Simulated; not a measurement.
**InPt under changes of volume**

One of the cells (18.774 Å³/atom); the others are scaled copies at fixed shape and fractional positions:

```
Pt In
1.0
     1.58244    0.91362    4.32863
    -1.58244    0.91362    4.32863
     0.00000   -1.82725    4.32863
Pt In
1 1
Direct
  0.00000 0.00000 0.00000
  0.50000 0.50000 0.50000
```

The cell comes from a database or a generator and needn't be the stable form of this composition.

```yaml
Program: an electronic-structure code
Functional: PBE0
Potentials_or_basis: built-in PAW
Cutoff: "420 eV (not typed: the program's choice for these potentials)"
k_mesh: 6 × 6 × 6
Occupations: fermi-dirac, width 0.05 eV
Spin: no spin polarisation
```

```csv
volume (Å³/atom),energy over the lowest point (meV/atom),pressure (GPa)
17.648,6.36,4.4
18.023,0.00,1.1
18.399,0.81,-1.9
18.774,?,?
19.150,21.54,-6.7
19.525,39.61,-8.7
19.901,62.12,-10.5
```

**Question.** What does the run at 18.774 Å³/atom give?

**Answer.** Energy over the lowest point 8.56 meV/atom; pressure -4.4 GPa.

Worked out: A Birch-Murnaghan fit of order 3 (a polynomial in V^(-2/3)) to the other rows has its minimum at 18.16 Å³/atom with B0 = V·E''(V) = 146 GPa and B' = 5.4 at fixed shape and positions, which overstates the stiffness. It gives 8.34 meV/atom at 18.774 Å³/atom, against the run's 8.56, and -dE/dV = -4.5 GPa, against -4.4.

Energies are extrapolated to zero smearing.

Caveats: all runs use coarse meshes; the PAW data sets come from PBE, with cores solved anew for the run's functional, which leaves a small shift of forces and pressure; the thresholds are loose for stress.

Time and hardware: 7 timed runs behind this (PBE0 single point; inputs of 2 atoms) needed 37 to 41 s of wall time each (median 37 s), on 2 threads of Arm Neoverse V2. Launch command: `dft run input.yaml --threads 2 --pin off --max-ram 5632MiB --backend cpu --events-out ev --progress --plain --runs-dir out`. The hosts were shared, so the times are rough. The program was a development build.
